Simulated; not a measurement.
# SiGeH₅ (doublet): PBE, r2SCAN, PBE0, B3LYP, r2SCANh over a scan of the distance Ge1–H5 along a hydrogen transfer, cc-pVDZ

How well do these functionals follow the top wave-function level for SiGeH₅ (doublet) over a scan of the distance Ge1–H5 along a hydrogen transfer?

Method: cc-pVDZ, all electrons in the functionals; program: unnamed code, Gaussian basis.

Plan: PBE, r2SCAN, PBE0, B3LYP, r2SCANh, at 1.534 Å; 1.649 Å; 1.880 Å; 2.110 Å; 2.340 Å.

**1. The geometry**

The geometry derives from fragments relaxed apart (PBE0/def2-TZVP) and kept rigid, so it is no stationary point. A hydrogen atom is moved between rigid fragments. No spin-orbit coupling is included. The filled d shell of Ge may be among the frozen orbitals whatever the setting's name suggests; the logs give the count.

7 atoms, charge 0, spin multiplicity 2.

Atoms are counted from 1 here; the program's logs count them from 0.

Bond lengths: Ge1–H2 1.534 Å, Ge1–H3 1.534 Å, Ge1–H4 1.534 Å, Ge1–H5 1.534 Å, Si6–H7 1.532 Å. Angles: H2–Ge1–H3 109.5°, H2–Ge1–H4 109.5°, H2–Ge1–H5 109.5°, H3–Ge1–H4 109.5°, H3–Ge1–H5 109.5°, H4–Ge1–H5 109.5°.

No dispersion term is added. B3LYP takes the VWN-RPA correlation.

The geometry shown and the zero of energy belong to the point 1.534 Å. The yardstick, UCCSDT(Q), and other wave-function levels (R restricted, U unrestricted, valence and pair active spaces) come from earlier runs.

**2. PBE, 1.534 Å**

in.yaml

```yaml
crystal:
  periodic: [false, false, false]
  atoms:
    - {symbol: Ge, position_ang: [-1.043564, 0.014100, 0.000000]}
    - {symbol: H, position_ang: [-1.555014, 1.460699, 0.000001]}
    - {symbol: H, position_ang: [-1.555014, -0.709200, 1.252791]}
    - {symbol: H, position_ang: [-1.555014, -0.709199, -1.252792]}
    - {symbol: H, position_ang: [0.490785, 0.014100, 0.000000]}
    - {symbol: Si, position_ang: [2.736436, 0.014100, 0.000000]}
    - {symbol: H, position_ang: [3.132870, -1.465414, -0.000001]}
basis:
  gaussian: {orbitals: cc-pVDZ}
magnetization: {spin_polarized: true, initial_magnetization: 1}
hamiltonian: {xc: {name: PBE}}
output: {orbitals: {seedname: orbitals}}
```

Command:

```
dft run in.yaml --threads 1 --pin off --events-out ev --progress --plain --max-ram 2816MiB --backend cpu
```

What it wrote, shortened:

```text
Functional definition: PBE
  name "PBE"
  cite "Perdew, Burke & Ernzerhof, Phys. Rev. Lett. 77, 3865 (1996) doi:10.1103/PhysRevLett.77.3865"
  parent pbe
[...]
903 factors; their error is unknown
[...]
mean field -64459.91839844 eV, -2368.8583086409 hartree, gradient 1.3e-5 eV, S^2 0.754535; 6 other end points of the search recorded, 0 dependent functions left out
reference -64459.91843794 eV, -2368.8583100922 hartree; 26, 25 occupied and 44, 45 virtual orbitals, 903 factors
Total energy: -64459.91843794 eV, -2368.8583100922 hartree
```

It took 5.5 s on 1 thread of AMD EPYC 7R13, shared host.

From the report: ⟨S²⟩ of the determinant 0.755 (pure doublet: 0.75).

**3. PBE, 1.649 Å**

in.yaml

```yaml
crystal:
  periodic: [false, false, false]
  atoms:
    - {symbol: Ge, position_ang: [-1.044657, 0.014100, 0.000000]}
    - {symbol: H, position_ang: [-1.556107, 1.460699, 0.000001]}
    - {symbol: H, position_ang: [-1.556107, -0.709200, 1.252791]}
    - {symbol: H, position_ang: [-1.556107, -0.709199, -1.252792]}
    - {symbol: H, position_ang: [0.604343, 0.014100, 0.000000]}
    - {symbol: Si, position_ang: [2.735343, 0.014100, 0.000000]}
    - {symbol: H, position_ang: [3.131778, -1.465414, -0.000001]}
basis:
  gaussian: {orbitals: cc-pVDZ}
magnetization: {spin_polarized: true, initial_magnetization: 1}
hamiltonian: {xc: {name: PBE}}
output: {orbitals: {seedname: orbitals}}
```

The command is unchanged.

What it wrote, shortened:

```text
Functional definition: PBE
  name "PBE"
  cite "Perdew, Burke & Ernzerhof, Phys. Rev. Lett. 77, 3865 (1996) doi:10.1103/PhysRevLett.77.3865"
  parent pbe
[...]
903 factors; their error is unknown
[...]
mean field -64459.94133467 eV, -2368.8591515317 hartree, gradient 9.1e-6 eV, S^2 0.754710; 6 other end points of the search recorded, 0 dependent functions left out
reference -64459.94137408 eV, -2368.8591529801 hartree; 26, 25 occupied and 44, 45 virtual orbitals, 903 factors
Total energy: -64459.94137408 eV, -2368.8591529801 hartree
```

Wall time 5.5 s (1 thread of AMD EPYC 7R13, shared host).

From the report: ⟨S²⟩ of the determinant 0.755 (pure doublet: 0.75).

From 1.534 Å: -0.023 eV.

**4. PBE, 1.880 Å**

in.yaml

```yaml
crystal:
  periodic: [false, false, false]
  atoms:
    - {symbol: Ge, position_ang: [-1.046858, 0.014100, 0.000000]}
    - {symbol: H, position_ang: [-1.558308, 1.460699, 0.000001]}
    - {symbol: H, position_ang: [-1.558308, -0.709200, 1.252791]}
    - {symbol: H, position_ang: [-1.558308, -0.709199, -1.252792]}
    - {symbol: H, position_ang: [0.833142, 0.014100, 0.000000]}
    - {symbol: Si, position_ang: [2.733142, 0.014100, 0.000000]}
    - {symbol: H, position_ang: [3.129576, -1.465414, -0.000001]}
basis:
  gaussian: {orbitals: cc-pVDZ}
magnetization: {spin_polarized: true, initial_magnetization: 1}
hamiltonian: {xc: {name: PBE}}
output: {orbitals: {seedname: orbitals}}
```

Same command.

What it wrote, shortened:

```text
Functional definition: PBE
  name "PBE"
  cite "Perdew, Burke & Ernzerhof, Phys. Rev. Lett. 77, 3865 (1996) doi:10.1103/PhysRevLett.77.3865"
  parent pbe
[...]
903 factors; their error is unknown
[...]
mean field -64459.70943408 eV, -2368.8506293420 hartree, gradient 4.7e-6 eV, S^2 0.756899; 7 other end points of the search recorded, 0 dependent functions left out
reference -64459.70947335 eV, -2368.8506307854 hartree; 26, 25 occupied and 44, 45 virtual orbitals, 903 factors
Total energy: -64459.70947335 eV, -2368.8506307854 hartree
```

Run time: 8 s. Hardware: 1 thread of AMD EPYC 7R13, shared host.

From the report: ⟨S²⟩ of the determinant 0.757 (pure doublet: 0.75).

From 1.534 Å: +0.209 eV.

**5. PBE, 2.110 Å**

in.yaml

```yaml
crystal:
  periodic: [false, false, false]
  atoms:
    - {symbol: Ge, position_ang: [-1.049050, 0.014100, 0.000000]}
    - {symbol: H, position_ang: [-1.560500, 1.460699, 0.000001]}
    - {symbol: H, position_ang: [-1.560500, -0.709200, 1.252791]}
    - {symbol: H, position_ang: [-1.560500, -0.709199, -1.252792]}
    - {symbol: H, position_ang: [1.060950, 0.014100, 0.000000]}
    - {symbol: Si, position_ang: [2.730950, 0.014100, 0.000000]}
    - {symbol: H, position_ang: [3.127384, -1.465414, -0.000001]}
basis:
  gaussian: {orbitals: cc-pVDZ}
magnetization: {spin_polarized: true, initial_magnetization: 1}
hamiltonian: {xc: {name: PBE}}
output: {orbitals: {seedname: orbitals}}
```

The command is unchanged.

What it wrote, shortened:

```text
Functional definition: PBE
  name "PBE"
  cite "Perdew, Burke & Ernzerhof, Phys. Rev. Lett. 77, 3865 (1996) doi:10.1103/PhysRevLett.77.3865"
  parent pbe
[...]
903 factors; their error is unknown
[...]
mean field -64459.41371943 eV, -2368.8397620293 hartree, gradient 6.4e-6 eV, S^2 0.763219; 13 other end points of the search recorded, 0 dependent functions left out
reference -64459.41375926 eV, -2368.8397634930 hartree; 26, 25 occupied and 44, 45 virtual orbitals, 903 factors
Total energy: -64459.41375926 eV, -2368.8397634930 hartree
```

It took 13 s on 1 thread of AMD EPYC 7R13, shared host.

From the report: ⟨S²⟩ of the determinant 0.763 (pure doublet: 0.75).

From 1.534 Å: +0.505 eV.

**6. PBE, 2.340 Å**

in.yaml

```yaml
crystal:
  periodic: [false, false, false]
  atoms:
    - {symbol: Ge, position_ang: [-1.051242, 0.014100, 0.000000]}
    - {symbol: H, position_ang: [-1.562692, 1.460699, 0.000001]}
    - {symbol: H, position_ang: [-1.562692, -0.709200, 1.252791]}
    - {symbol: H, position_ang: [-1.562692, -0.709199, -1.252792]}
    - {symbol: H, position_ang: [1.288758, 0.014100, 0.000000]}
    - {symbol: Si, position_ang: [2.728758, 0.014100, 0.000000]}
    - {symbol: H, position_ang: [3.125192, -1.465414, -0.000001]}
basis:
  gaussian: {orbitals: cc-pVDZ}
magnetization: {spin_polarized: true, initial_magnetization: 1}
hamiltonian: {xc: {name: PBE}}
output: {orbitals: {seedname: orbitals}}
```

Launched as before.

What it wrote, shortened:

```text
Functional definition: PBE
  name "PBE"
  cite "Perdew, Burke & Ernzerhof, Phys. Rev. Lett. 77, 3865 (1996) doi:10.1103/PhysRevLett.77.3865"
  parent pbe
[...]
903 factors; their error is unknown
[...]
mean field -64459.05847236 eV, -2368.8267069402 hartree, gradient 2.4e-5 eV, S^2 0.901750; 11 other end points of the search recorded, 0 dependent functions left out
reference -64459.05851314 eV, -2368.8267084389 hartree; 26, 25 occupied and 44, 45 virtual orbitals, 903 factors
Total energy: -64459.05851314 eV, -2368.8267084389 hartree
```

Run time: 11 s. Hardware: 1 thread of AMD EPYC 7R13, shared host.

From the report: ⟨S²⟩ of the determinant 0.902 (pure doublet: 0.75).

From 1.534 Å: +0.860 eV.

**7. r2SCAN, 1.534 Å**

in.yaml

```yaml
crystal:
  periodic: [false, false, false]
  atoms:
    - {symbol: Ge, position_ang: [-1.043564, 0.014100, 0.000000]}
    - {symbol: H, position_ang: [-1.555014, 1.460699, 0.000001]}
    - {symbol: H, position_ang: [-1.555014, -0.709200, 1.252791]}
    - {symbol: H, position_ang: [-1.555014, -0.709199, -1.252792]}
    - {symbol: H, position_ang: [0.490785, 0.014100, 0.000000]}
    - {symbol: Si, position_ang: [2.736436, 0.014100, 0.000000]}
    - {symbol: H, position_ang: [3.132870, -1.465414, -0.000001]}
basis:
  gaussian: {orbitals: cc-pVDZ}
magnetization: {spin_polarized: true, initial_magnetization: 1}
hamiltonian: {xc: {name: r2SCAN}}
output: {forces: true}
```

The command is unchanged.

What it wrote:

```text
Functional definition: r2SCAN
  name "r2SCAN"
  cite "Furness, Kaplan, Ning, Perdew & Sun, J. Phys. Chem. Lett. 11, 8208 (2020) doi:10.1021/acs.jpclett.0c02405"
  cite "Furness, Kaplan, Ning, Perdew & Sun, J. Phys. Chem. Lett. 11, 9248 (2020) doi:10.1021/acs.jpclett.0c03077"
  parent r2scan
  parameter k0 = 0.174
  parameter k1 = 0.065
  parameter a1 = 4.9479
  exchange = r2scan_x(k0 = k0, k1 = k1, a1 = a1)
  correlation = r2scan_c
903 factors; their error is unknown
mean field evaluation 1: about -64470.6575 eV, gradient 8.5e0 eV
mean field evaluation 2: about -64470.9959 eV, gradient 7.7e0 eV
mean field evaluation 4: about -64471.7298 eV, gradient 1.3e0 eV
mean field evaluation 8: about -64471.7543 eV, gradient 6.1e-2 eV
mean field evaluation 16: about -64471.7439 eV, gradient 9.9e-4 eV
mean field evaluation 32: about -64471.3292 eV, gradient 2.6e-2 eV
mean field -64471.74388115 eV, -2369.2928871147 hartree, gradient 1.0e-5 eV, S^2 0.758973; 6 other end points of the search recorded, 0 dependent functions left out
the calculation of the forces begins
reference -64471.74389405 eV, -2369.2928875888 hartree; 26, 25 occupied and 44, 45 virtual orbitals, 903 factors
Total energy: -64471.74389405 eV, -2369.2928875888 hartree
Atom 0 at    -1.043564     0.014100     0.000000 Å, force    -0.717162    -0.090046     0.000000 eV/Å
Atom 1 at    -1.555014     1.460699     0.000001 Å, force     0.142068     0.008255     0.000000 eV/Å
Atom 2 at    -1.555014    -0.709200     1.252791 Å, force     0.082456    -0.006354     0.008893 eV/Å
Atom 3 at    -1.555014    -0.709199    -1.252792 Å, force     0.082456    -0.006354    -0.008893 eV/Å
Atom 4 at     0.490785     0.014100     0.000000 Å, force     0.684493    -0.028722     0.000000 eV/Å
Atom 5 at     2.736436     0.014100     0.000000 Å, force    -0.122455     0.408451    -0.000000 eV/Å
Atom 6 at     3.132870    -1.465414    -0.000001 Å, force    -0.151858    -0.285229     0.000000 eV/Å
Dipole moment:    -0.311062    -0.038471     0.000000 e Å
```

Wall time 17 s (1 thread of AMD EPYC 7R13, shared host).

From the report: ⟨S²⟩ of the determinant 0.759 (pure doublet: 0.75).

**8. r2SCAN, 1.649 Å**

in.yaml

```yaml
crystal:
  periodic: [false, false, false]
  atoms:
    - {symbol: Ge, position_ang: [-1.044657, 0.014100, 0.000000]}
    - {symbol: H, position_ang: [-1.556107, 1.460699, 0.000001]}
    - {symbol: H, position_ang: [-1.556107, -0.709200, 1.252791]}
    - {symbol: H, position_ang: [-1.556107, -0.709199, -1.252792]}
    - {symbol: H, position_ang: [0.604343, 0.014100, 0.000000]}
    - {symbol: Si, position_ang: [2.735343, 0.014100, 0.000000]}
    - {symbol: H, position_ang: [3.131778, -1.465414, -0.000001]}
basis:
  gaussian: {orbitals: cc-pVDZ}
magnetization: {spin_polarized: true, initial_magnetization: 1}
hamiltonian: {xc: {name: r2SCAN}}
```

Launched as before.

What it wrote, shortened:

```text
Functional definition: r2SCAN
  name "r2SCAN"
  cite "Furness, Kaplan, Ning, Perdew & Sun, J. Phys. Chem. Lett. 11, 8208 (2020) doi:10.1021/acs.jpclett.0c02405"
  cite "Furness, Kaplan, Ning, Perdew & Sun, J. Phys. Chem. Lett. 11, 9248 (2020) doi:10.1021/acs.jpclett.0c03077"
  parent r2scan
[...]
903 factors; their error is unknown
[...]
mean field -64471.74038396 eV, -2369.2927585952 hartree, gradient 1.2e-5 eV, S^2 0.758995; 6 other end points of the search recorded, 0 dependent functions left out
reference -64471.74039684 eV, -2369.2927590688 hartree; 26, 25 occupied and 44, 45 virtual orbitals, 903 factors
Total energy: -64471.74039684 eV, -2369.2927590688 hartree
```

It took 16 s on 1 thread of AMD EPYC 7R13, shared host.

From the report: ⟨S²⟩ of the determinant 0.759 (pure doublet: 0.75).

From 1.534 Å: +0.003 eV.

**9. r2SCAN, 1.880 Å**

in.yaml

```yaml
crystal:
  periodic: [false, false, false]
  atoms:
    - {symbol: Ge, position_ang: [-1.046858, 0.014100, 0.000000]}
    - {symbol: H, position_ang: [-1.558308, 1.460699, 0.000001]}
    - {symbol: H, position_ang: [-1.558308, -0.709200, 1.252791]}
    - {symbol: H, position_ang: [-1.558308, -0.709199, -1.252792]}
    - {symbol: H, position_ang: [0.833142, 0.014100, 0.000000]}
    - {symbol: Si, position_ang: [2.733142, 0.014100, 0.000000]}
    - {symbol: H, position_ang: [3.129576, -1.465414, -0.000001]}
basis:
  gaussian: {orbitals: cc-pVDZ}
magnetization: {spin_polarized: true, initial_magnetization: 1}
hamiltonian: {xc: {name: r2SCAN}}
```

The command is unchanged.

What it wrote, shortened:

```text
Functional definition: r2SCAN
  name "r2SCAN"
  cite "Furness, Kaplan, Ning, Perdew & Sun, J. Phys. Chem. Lett. 11, 8208 (2020) doi:10.1021/acs.jpclett.0c02405"
  cite "Furness, Kaplan, Ning, Perdew & Sun, J. Phys. Chem. Lett. 11, 9248 (2020) doi:10.1021/acs.jpclett.0c03077"
  parent r2scan
[...]
903 factors; their error is unknown
[...]
mean field -64471.46498632 eV, -2369.2826379187 hartree, gradient 7.6e-6 eV, S^2 0.761292; 7 other end points of the search recorded, 0 dependent functions left out
reference -64471.46499920 eV, -2369.2826383920 hartree; 26, 25 occupied and 44, 45 virtual orbitals, 903 factors
Total energy: -64471.46499920 eV, -2369.2826383920 hartree
```

Wall time 19 s (1 thread of AMD EPYC 7R13, shared host).

From the report: ⟨S²⟩ of the determinant 0.761 (pure doublet: 0.75).

From 1.534 Å: +0.279 eV.

**10. r2SCAN, 2.110 Å**

in.yaml

```yaml
crystal:
  periodic: [false, false, false]
  atoms:
    - {symbol: Ge, position_ang: [-1.049050, 0.014100, 0.000000]}
    - {symbol: H, position_ang: [-1.560500, 1.460699, 0.000001]}
    - {symbol: H, position_ang: [-1.560500, -0.709200, 1.252791]}
    - {symbol: H, position_ang: [-1.560500, -0.709199, -1.252792]}
    - {symbol: H, position_ang: [1.060950, 0.014100, 0.000000]}
    - {symbol: Si, position_ang: [2.730950, 0.014100, 0.000000]}
    - {symbol: H, position_ang: [3.127384, -1.465414, -0.000001]}
basis:
  gaussian: {orbitals: cc-pVDZ}
magnetization: {spin_polarized: true, initial_magnetization: 1}
hamiltonian: {xc: {name: r2SCAN}}
output: {forces: true}
```

Same command.

What it wrote:

```text
Functional definition: r2SCAN
  name "r2SCAN"
  cite "Furness, Kaplan, Ning, Perdew & Sun, J. Phys. Chem. Lett. 11, 8208 (2020) doi:10.1021/acs.jpclett.0c02405"
  cite "Furness, Kaplan, Ning, Perdew & Sun, J. Phys. Chem. Lett. 11, 9248 (2020) doi:10.1021/acs.jpclett.0c03077"
  parent r2scan
  parameter k0 = 0.174
  parameter k1 = 0.065
  parameter a1 = 4.9479
  exchange = r2scan_x(k0 = k0, k1 = k1, a1 = a1)
  correlation = r2scan_c
903 factors; their error is unknown
mean field evaluation 1: about -64470.1826 eV, gradient 8.8e0 eV
mean field evaluation 2: about -64467.1631 eV, gradient 1.7e1 eV
mean field evaluation 4: about -64470.1729 eV, gradient 8.2e0 eV
mean field evaluation 8: about -64471.0423 eV, gradient 9.6e-1 eV
mean field evaluation 16: about -64471.1368 eV, gradient 2.0e-4 eV
mean field evaluation 32: about -64470.9858 eV, gradient 5.5e-6 eV
mean field evaluation 64: about -64467.1972 eV, gradient 1.2e1 eV
mean field evaluation 96: about -64470.5107 eV, gradient 3.7e0 eV
mean field -64471.13677695 eV, -2369.2705764469 hartree, gradient 1.2e-5 eV, S^2 0.901653; 10 other end points of the search recorded, 0 dependent functions left out
the calculation of the forces begins
reference -64471.13678987 eV, -2369.2705769217 hartree; 26, 25 occupied and 44, 45 virtual orbitals, 903 factors
WARN: the results are in doubt because the forces break the atoms' symmetry
Total energy: -64471.13678987 eV, -2369.2705769217 hartree
Atom 0 at    -1.049050     0.014100     0.000000 Å, force     0.589224    -0.124213    -0.322693 eV/Å
Atom 1 at    -1.560500     1.460699     0.000001 Å, force     0.122261     0.139394     0.010802 eV/Å
Atom 2 at    -1.560500    -0.709200     1.252791 Å, force     0.158786    -0.062994     0.122092 eV/Å
Atom 3 at    -1.560500    -0.709199    -1.252792 Å, force    -0.007030    -0.062205    -0.098859 eV/Å
Atom 4 at     1.060950     0.014100     0.000000 Å, force    -0.739705    -0.071163     0.518522 eV/Å
Atom 5 at     2.730950     0.014100     0.000000 Å, force     0.148275     0.327995    -0.229737 eV/Å
Atom 6 at     3.127384    -1.465414    -0.000001 Å, force    -0.271813    -0.146814    -0.000128 eV/Å
Dipole moment:    -0.228476    -0.039632     0.063846 e Å
In doubt: the forces break the atoms' symmetry
```

Run time: 28 s. Hardware: 1 thread of AMD EPYC 7R13, shared host; peak memory 0.25 GiB.

From the report: ⟨S²⟩ of the determinant 0.902 (pure doublet: 0.75). The program marks this result as in doubt; its last lines say why.

From 1.534 Å: +0.607 eV.

**11. r2SCAN, 2.340 Å**

in.yaml

```yaml
crystal:
  periodic: [false, false, false]
  atoms:
    - {symbol: Ge, position_ang: [-1.051242, 0.014100, 0.000000]}
    - {symbol: H, position_ang: [-1.562692, 1.460699, 0.000001]}
    - {symbol: H, position_ang: [-1.562692, -0.709200, 1.252791]}
    - {symbol: H, position_ang: [-1.562692, -0.709199, -1.252792]}
    - {symbol: H, position_ang: [1.288758, 0.014100, 0.000000]}
    - {symbol: Si, position_ang: [2.728758, 0.014100, 0.000000]}
    - {symbol: H, position_ang: [3.125192, -1.465414, -0.000001]}
basis:
  gaussian: {orbitals: cc-pVDZ}
magnetization: {spin_polarized: true, initial_magnetization: 1}
hamiltonian: {xc: {name: r2SCAN}}
output: {forces: true}
```

Launched as before.

What it wrote:

```text
Functional definition: r2SCAN
  name "r2SCAN"
  cite "Furness, Kaplan, Ning, Perdew & Sun, J. Phys. Chem. Lett. 11, 8208 (2020) doi:10.1021/acs.jpclett.0c02405"
  cite "Furness, Kaplan, Ning, Perdew & Sun, J. Phys. Chem. Lett. 11, 9248 (2020) doi:10.1021/acs.jpclett.0c03077"
  parent r2scan
  parameter k0 = 0.174
  parameter k1 = 0.065
  parameter a1 = 4.9479
  exchange = r2scan_x(k0 = k0, k1 = k1, a1 = a1)
  correlation = r2scan_c
903 factors; their error is unknown
mean field evaluation 1: about -64470.0657 eV, gradient 8.7e0 eV
mean field evaluation 2: about -64466.5852 eV, gradient 1.6e1 eV
mean field evaluation 4: about -64470.6839 eV, gradient 2.8e0 eV
mean field evaluation 8: about -64470.8140 eV, gradient 7.9e-2 eV
mean field evaluation 16: about -64470.8141 eV, gradient 2.5e-4 eV
mean field evaluation 32: about -64470.8139 eV, gradient 7.0e-2 eV
mean field evaluation 64: about -64470.8630 eV, gradient 4.4e-1 eV
mean field -64470.91431087 eV, -2369.2624009690 hartree, gradient 2.5e-5 eV, S^2 1.128963; 11 other end points of the search recorded, 0 dependent functions left out
the calculation of the forces begins
reference -64470.91432397 eV, -2369.2624014507 hartree; 26, 25 occupied and 44, 45 virtual orbitals, 903 factors
WARN: the results are in doubt because the forces break the atoms' symmetry
Total energy: -64470.91432397 eV, -2369.2624014507 hartree
Atom 0 at    -1.051242     0.014100     0.000000 Å, force    -0.141005    -0.036382    -0.185692 eV/Å
Atom 1 at    -1.562692     1.460699     0.000001 Å, force    -0.004266     0.158832     0.006095 eV/Å
Atom 2 at    -1.562692    -0.709200     1.252791 Å, force     0.032226    -0.080094     0.141148 eV/Å
Atom 3 at    -1.562692    -0.709199    -1.252792 Å, force    -0.053987    -0.075736    -0.121286 eV/Å
Atom 4 at     1.288758     0.014100     0.000000 Å, force    -2.106742    -0.276317     0.335066 eV/Å
Atom 5 at     2.728758     0.014100     0.000000 Å, force     2.611644     0.342693    -0.175268 eV/Å
Atom 6 at     3.125192    -1.465414    -0.000001 Å, force    -0.337870    -0.032997    -0.000061 eV/Å
Dipole moment:     0.042674    -0.058949     0.037278 e Å
In doubt: the forces break the atoms' symmetry
```

Run time: 24 s. Hardware: 1 thread of AMD EPYC 7R13, shared host.

From the report: ⟨S²⟩ of the determinant 1.129 (pure doublet: 0.75). The program marks this result as in doubt; its last lines say why.

From 1.534 Å: +0.830 eV.

(Part 1 of 3 ends here.)
